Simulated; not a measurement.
# BH₄NOSi: one molecule under many settings

How do the results and run time of BH₄NOSi respond when the settings are drawn wide?

Computed with an electronic-structure code, Gaussian basis. Level: the settings change from run to run.

### Step 1. The geometry

The structure was relaxed beforehand with PBE0-D4 in a triple-zeta def2 set.

SMILES `NB1O[SiH2]1`, 8 atoms, charge 0, spin multiplicity 1.

Atoms are counted from 1 here; the program's logs count them from 0.

Bond lengths: N1–B2 1.384 Å, N1–H5 1.003 Å, N1–H6 1.007 Å, B2–O3 1.370 Å, B2–Si4 1.889 Å, O3–Si4 1.728 Å, Si4–H7 1.484 Å, Si4–H8 1.484 Å. Angles: B2–N1–H5 122.8°, B2–N1–H6 122.3°, H5–N1–H6 114.9°, N1–B2–O3 132.1°, N1–B2–Si4 166.3°, O3–B2–Si4 61.6°, B2–O3–Si4 74.2°, B2–Si4–O3 44.2°, B2–Si4–H7 125.1°, B2–Si4–H8 125.1°, O3–Si4–H7 113.0°, O3–Si4–H8 113.0°, H7–Si4–H8 109.6°.

### Step 2. rPW86-PBE/6-31G*

The input, in.yaml:

```yaml
crystal:
  periodic: [false, false, false]
  atoms:
    - {symbol: N, position_ang: [-0.560368, 1.583653, -0.439149]}
    - {symbol: B, position_ang: [-0.094387, 0.343694, -0.038669]}
    - {symbol: O, position_ang: [0.408156, -0.107998, 1.153457]}
    - {symbol: Si, position_ang: [0.438647, -1.464844, 0.084438]}
    - {symbol: H, position_ang: [-0.903440, 1.762066, -1.364592]}
    - {symbol: H, position_ang: [-0.580019, 2.377415, 0.180507]}
    - {symbol: H, position_ang: [1.810268, -1.970094, -0.171624]}
    - {symbol: H, position_ang: [-0.426756, -2.580993, 0.539932]}
basis:
  gaussian: {orbitals: "6-31G*"}
hamiltonian: {xc: {name: rPW86-PBE}}
output: {forces: true}
```

Launch:

```sh
$ dft run in.yaml --threads 2 --pin off --events-out ev --progress --plain --max-ram 4352MiB
```

Log:

```text
Functional definition: rPW86-PBE
  name "rPW86-PBE"
  cite "Murray, Lee & Langreth, J. Chem. Theory Comput. 5, 2754 (2009) doi:10.1021/ct900365q"
  cite "Perdew, Burke & Ernzerhof, Phys. Rev. Lett. 77, 3865 (1996) doi:10.1103/PhysRevLett.77.3865"
  parent pbe
  exchange = rpw86_x
  correlation = pbe_c
838 factors; their error is unknown
mean field evaluation 1: about -12162.5549 eV, gradient 7.6e1 eV
mean field evaluation 2: about -12104.4296 eV, gradient 1.7e2 eV
mean field evaluation 4: about -12173.0571 eV, gradient 1.9e1 eV
mean field evaluation 8: about -12173.7511 eV, gradient 1.2e-1 eV
mean field evaluation 16: about -12173.6880 eV, gradient 9.2e-5 eV
mean field -12173.68800411 eV, -447.3747825289 hartree, gradient 2.9e-5 eV, S^2 0.000000; 0 other end points of the search recorded, 0 dependent functions left out
the calculation of the forces begins
reference -12173.68809284 eV, -447.3747857899 hartree; 19, 19 occupied and 53, 53 virtual orbitals, 838 factors
Total energy: -12173.68809284 eV, -447.3747857899 hartree
Atom 0 at    -0.560368     1.583653    -0.439149 Å, force    -0.031204     0.029459    -0.072769 eV/Å
Atom 1 at    -0.094387     0.343694    -0.038669 Å, force    -0.097630    -0.027523    -0.330639 eV/Å
Atom 2 at     0.408156    -0.107998     1.153457 Å, force     0.225164     0.599524     1.222656 eV/Å
Atom 3 at     0.438647    -1.464844     0.084438 Å, force    -0.011780    -0.804006    -0.727403 eV/Å
Atom 4 at    -0.903440     1.762066    -1.364592 Å, force    -0.174256     0.112760    -0.451015 eV/Å
Atom 5 at    -0.580019     2.377415     0.180507 Å, force    -0.014968     0.400393     0.296669 eV/Å
Atom 6 at     1.810268    -1.970094    -0.171624 Å, force     0.219181    -0.109741    -0.021825 eV/Å
Atom 7 at    -0.426756    -2.580993     0.539932 Å, force    -0.114507    -0.200865     0.084325 eV/Å
Dipole moment:    -0.179134     0.317248    -0.290821 e Å
```

It took 2 s on 2 threads of Arm Neoverse V2, shared host.

Largest force 1.380 eV/Å, dipole 2.24 D.

### Step 3. r2SCANh/aug-cc-pVTZ

Set apart from the defaults: atoms shaken by 0.03 Å.

The input, in.yaml:

```yaml
crystal:
  periodic: [false, false, false]
  atoms:
    - {symbol: N, position_ang: [-0.565821, 1.583185, -0.446995]}
    - {symbol: B, position_ang: [-0.044703, 0.310294, -0.037860]}
    - {symbol: O, position_ang: [0.407243, -0.098284, 1.145390]}
    - {symbol: Si, position_ang: [0.443168, -1.456478, 0.101030]}
    - {symbol: H, position_ang: [-0.899195, 1.755787, -1.359211]}
    - {symbol: H, position_ang: [-0.580564, 2.358508, 0.231816]}
    - {symbol: H, position_ang: [1.810940, -1.962323, -0.144592]}
    - {symbol: H, position_ang: [-0.414488, -2.562082, 0.486027]}
basis:
  gaussian: {orbitals: aug-cc-pVTZ}
hamiltonian: {xc: {name: r2SCANh}}
output: {forces: true}
```

The command is unchanged.

Log:

```text
Functional definition: r2SCANh
  name "r2SCANh"
  cite "Bursch, Neugebauer, Ehlert & Grimme, J. Chem. Phys. 156, 134105 (2022) doi:10.1063/5.0086040"
  cite "Furness, Kaplan, Ning, Perdew & Sun, J. Phys. Chem. Lett. 11, 8208 (2020) doi:10.1021/acs.jpclett.0c02405"
  cite "Furness, Kaplan, Ning, Perdew & Sun, J. Phys. Chem. Lett. 11, 9248 (2020) doi:10.1021/acs.jpclett.0c03077"
  parent r2scan
  parameter a = 0.1
  parameter k0 = 0.174
  parameter k1 = 0.065
  parameter a1 = 4.9479
  exchange = (1 - a)*r2scan_x(k0 = k0, k1 = k1, a1 = a1) + a*exact_x
  correlation = r2scan_c
1249 factors; their error is unknown
mean field evaluation 1: about -12145.3605 eV, gradient 7.7e1 eV
mean field evaluation 2: about -12113.2502 eV, gradient 1.4e2 eV
mean field evaluation 4: about -12156.0464 eV, gradient 1.5e1 eV
mean field evaluation 8: about -12156.4419 eV, gradient 1.3e-1 eV
mean field evaluation 16: about -12156.4395 eV, gradient 1.2e-4 eV
mean field -12156.43951223 eV, -446.7409121439 hartree, gradient 1.8e-5 eV, S^2 0.000000; 0 other end points of the search recorded, 0 dependent functions left out
the calculation of the forces begins
reference -12156.43953160 eV, -446.7409128557 hartree; 19, 19 occupied and 261, 261 virtual orbitals, 1249 factors
Total energy: -12156.43953160 eV, -446.7409128557 hartree
Atom 0 at    -0.565821     1.583185    -0.446995 Å, force     1.018743    -1.045706     1.974594 eV/Å
Atom 1 at    -0.044703     0.310294    -0.037860 Å, force    -1.605643     2.997218    -1.824964 eV/Å
Atom 2 at     0.407243    -0.098284     1.145390 Å, force     0.510543    -0.195910     1.586172 eV/Å
Atom 3 at     0.443168    -1.456478     0.101030 Å, force     0.709363    -0.932045    -0.555766 eV/Å
Atom 4 at    -0.899195     1.755787    -1.359211 Å, force    -0.241458     0.292234    -0.568766 eV/Å
Atom 5 at    -0.580564     2.358508     0.231816 Å, force    -0.087634    -0.689891    -0.918448 eV/Å
Atom 6 at     1.810940    -1.962323    -0.144592 Å, force     0.075952    -0.024394     0.041709 eV/Å
Atom 7 at    -0.414488    -2.562082     0.486027 Å, force    -0.379867    -0.401508     0.265468 eV/Å
Dipole moment:    -0.131413     0.141578    -0.242306 e Å
```

It took 10 s on 2 threads of Arm Neoverse V2, shared host; peak memory 0.82 GiB.

Largest force 3.859 eV/Å, dipole 1.49 D.

### Step 4. r2SCANh/def2-TZVPP

This run has coordinates scaled by 1.05.

The input, in.yaml:

```yaml
crystal:
  periodic: [false, false, false]
  atoms:
    - {symbol: N, position_ang: [-0.588386, 1.662836, -0.461106]}
    - {symbol: B, position_ang: [-0.099106, 0.360878, -0.040603]}
    - {symbol: O, position_ang: [0.428564, -0.113398, 1.211130]}
    - {symbol: Si, position_ang: [0.460580, -1.538086, 0.088660]}
    - {symbol: H, position_ang: [-0.948612, 1.850169, -1.432821]}
    - {symbol: H, position_ang: [-0.609020, 2.496285, 0.189532]}
    - {symbol: H, position_ang: [1.900781, -2.068598, -0.180205]}
    - {symbol: H, position_ang: [-0.448094, -2.710042, 0.566928]}
basis:
  gaussian: {orbitals: def2-TZVPP}
hamiltonian: {xc: {name: r2SCANh}}
```

The command is unchanged.

Log:

```text
Functional definition: r2SCANh
  name "r2SCANh"
  cite "Bursch, Neugebauer, Ehlert & Grimme, J. Chem. Phys. 156, 134105 (2022) doi:10.1063/5.0086040"
  cite "Furness, Kaplan, Ning, Perdew & Sun, J. Phys. Chem. Lett. 11, 8208 (2020) doi:10.1021/acs.jpclett.0c02405"
  cite "Furness, Kaplan, Ning, Perdew & Sun, J. Phys. Chem. Lett. 11, 9248 (2020) doi:10.1021/acs.jpclett.0c03077"
  parent r2scan
  parameter a = 0.1
  parameter k0 = 0.174
  parameter k1 = 0.065
  parameter a1 = 4.9479
  exchange = (1 - a)*r2scan_x(k0 = k0, k1 = k1, a1 = a1) + a*exact_x
  correlation = r2scan_c
999 factors; their error is unknown
mean field evaluation 1: about -12146.2826 eV, gradient 7.3e1 eV
mean field evaluation 2: about -12105.4230 eV, gradient 1.5e2 eV
mean field evaluation 4: about -12155.7026 eV, gradient 1.5e1 eV
mean field evaluation 8: about -12156.1009 eV, gradient 7.2e-2 eV
mean field evaluation 16: about -12156.1007 eV, gradient 3.5e-5 eV
mean field -12156.10069674 eV, -446.7284609042 hartree, gradient 3.5e-5 eV, S^2 0.000000; 0 other end points of the search recorded, 0 dependent functions left out
reference -12156.10070835 eV, -446.7284613309 hartree; 19, 19 occupied and 172, 172 virtual orbitals, 999 factors
Total energy: -12156.10070835 eV, -446.7284613309 hartree
```

Wall time 3.3 s (2 threads of Arm Neoverse V2, shared host).

### Step 5. BHLYP/def2-TZVPP

This run has charge -1, multiplicity 2, coordinates scaled by 1.25.

The input, in.yaml:

```yaml
crystal:
  periodic: [false, false, false]
  atoms:
    - {symbol: N, position_ang: [-0.700460, 1.979566, -0.548936]}
    - {symbol: B, position_ang: [-0.117983, 0.429617, -0.048337]}
    - {symbol: O, position_ang: [0.510195, -0.134998, 1.441822]}
    - {symbol: Si, position_ang: [0.548309, -1.831055, 0.105548]}
    - {symbol: H, position_ang: [-1.129300, 2.202582, -1.705740]}
    - {symbol: H, position_ang: [-0.725024, 2.971768, 0.225633]}
    - {symbol: H, position_ang: [2.262835, -2.462617, -0.214530]}
    - {symbol: H, position_ang: [-0.533445, -3.226241, 0.674915]}
basis:
  gaussian: {orbitals: def2-TZVPP}
total_charge: -1
magnetization: {spin_polarized: true, initial_magnetization: 1}
hamiltonian: {xc: {name: BHLYP}}
```

Same command.

Log:

```text
Functional definition: BHLYP
  name "BHLYP"
  cite "Becke, J. Chem. Phys. 98, 1372 (1993) doi:10.1063/1.464304"
  cite "Becke, Phys. Rev. A 38, 3098 (1988) doi:10.1103/PhysRevA.38.3098"
  cite "Lee, Yang & Parr, Phys. Rev. B 37, 785 (1988) doi:10.1103/PhysRevB.37.785"
  parameter a = 0.5
  exchange = (1 - a)*b88_x + a*exact_x
  correlation = lyp_c
1101 factors; their error is unknown
mean field evaluation 1: about -12146.9584 eV, gradient 2.2e1 eV
mean field evaluation 2: about -12142.9643 eV, gradient 4.0e1 eV
mean field evaluation 4: about -12149.4291 eV, gradient 3.2e0 eV
mean field evaluation 8: about -12149.5148 eV, gradient 2.5e-1 eV
mean field evaluation 16: about -12149.5815 eV, gradient 5.0e-3 eV
mean field evaluation 32: about -12149.5696 eV, gradient 8.8e-1 eV
mean field -12149.58145172 eV, -446.4888830685 hartree, gradient 7.5e-5 eV, S^2 0.787712; 2 other end points of the search recorded, 0 dependent functions left out
reference -12149.58165973 eV, -446.4888907130 hartree; 20, 19 occupied and 171, 172 virtual orbitals, 1101 factors
Total energy: -12149.58165973 eV, -446.4888907130 hartree
```

Wall time 5.5 s (2 threads of Arm Neoverse V2, shared host); peak memory 0.44 GiB.

⟨S²⟩ 0.788.

### Step 6. PBE/cc-pVTZ-DK

The input, in.yaml:

```yaml
crystal:
  periodic: [false, false, false]
  atoms:
    - {symbol: N, position_ang: [-0.560368, 1.583653, -0.439149]}
    - {symbol: B, position_ang: [-0.094387, 0.343694, -0.038669]}
    - {symbol: O, position_ang: [0.408156, -0.107998, 1.153457]}
    - {symbol: Si, position_ang: [0.438647, -1.464844, 0.084438]}
    - {symbol: H, position_ang: [-0.903440, 1.762066, -1.364592]}
    - {symbol: H, position_ang: [-0.580019, 2.377415, 0.180507]}
    - {symbol: H, position_ang: [1.810268, -1.970094, -0.171624]}
    - {symbol: H, position_ang: [-0.426756, -2.580993, 0.539932]}
basis:
  gaussian: {orbitals: cc-pVTZ-DK}
hamiltonian: {xc: {name: PBE}}
```

The command is unchanged.

Log:

```text
Functional definition: PBE
  name "PBE"
  cite "Perdew, Burke & Ernzerhof, Phys. Rev. Lett. 77, 3865 (1996) doi:10.1103/PhysRevLett.77.3865"
  parent pbe
  parameter kappa = 0.804
  parameter beta = 0.06672455060314922
  exchange = pbe_x(kappa = kappa, mu = beta*pi^2/3)
  correlation = pbe_c(beta = beta)
1067 factors; their error is unknown
mean field evaluation 1: about -12156.7613 eV, gradient 8.3e1 eV
mean field evaluation 2: about -12089.8954 eV, gradient 1.9e2 eV
mean field evaluation 4: about -12168.4148 eV, gradient 2.6e1 eV
mean field evaluation 8: about -12169.5924 eV, gradient 2.0e-1 eV
mean field evaluation 16: about -12169.5543 eV, gradient 2.8e-4 eV
mean field -12169.55427459 eV, -447.2228707711 hartree, gradient 3.5e-5 eV, S^2 0.000000; 0 other end points of the search recorded, 0 dependent functions left out
reference -12169.55431309 eV, -447.2228721860 hartree; 19, 19 occupied and 161, 161 virtual orbitals, 1067 factors
Total energy: -12169.55431309 eV, -447.2228721860 hartree
Relativity: scalar
```

Run time: 1.5 s. Hardware: 2 threads of Arm Neoverse V2, shared host.

(Part 1 of 2 ends here.)
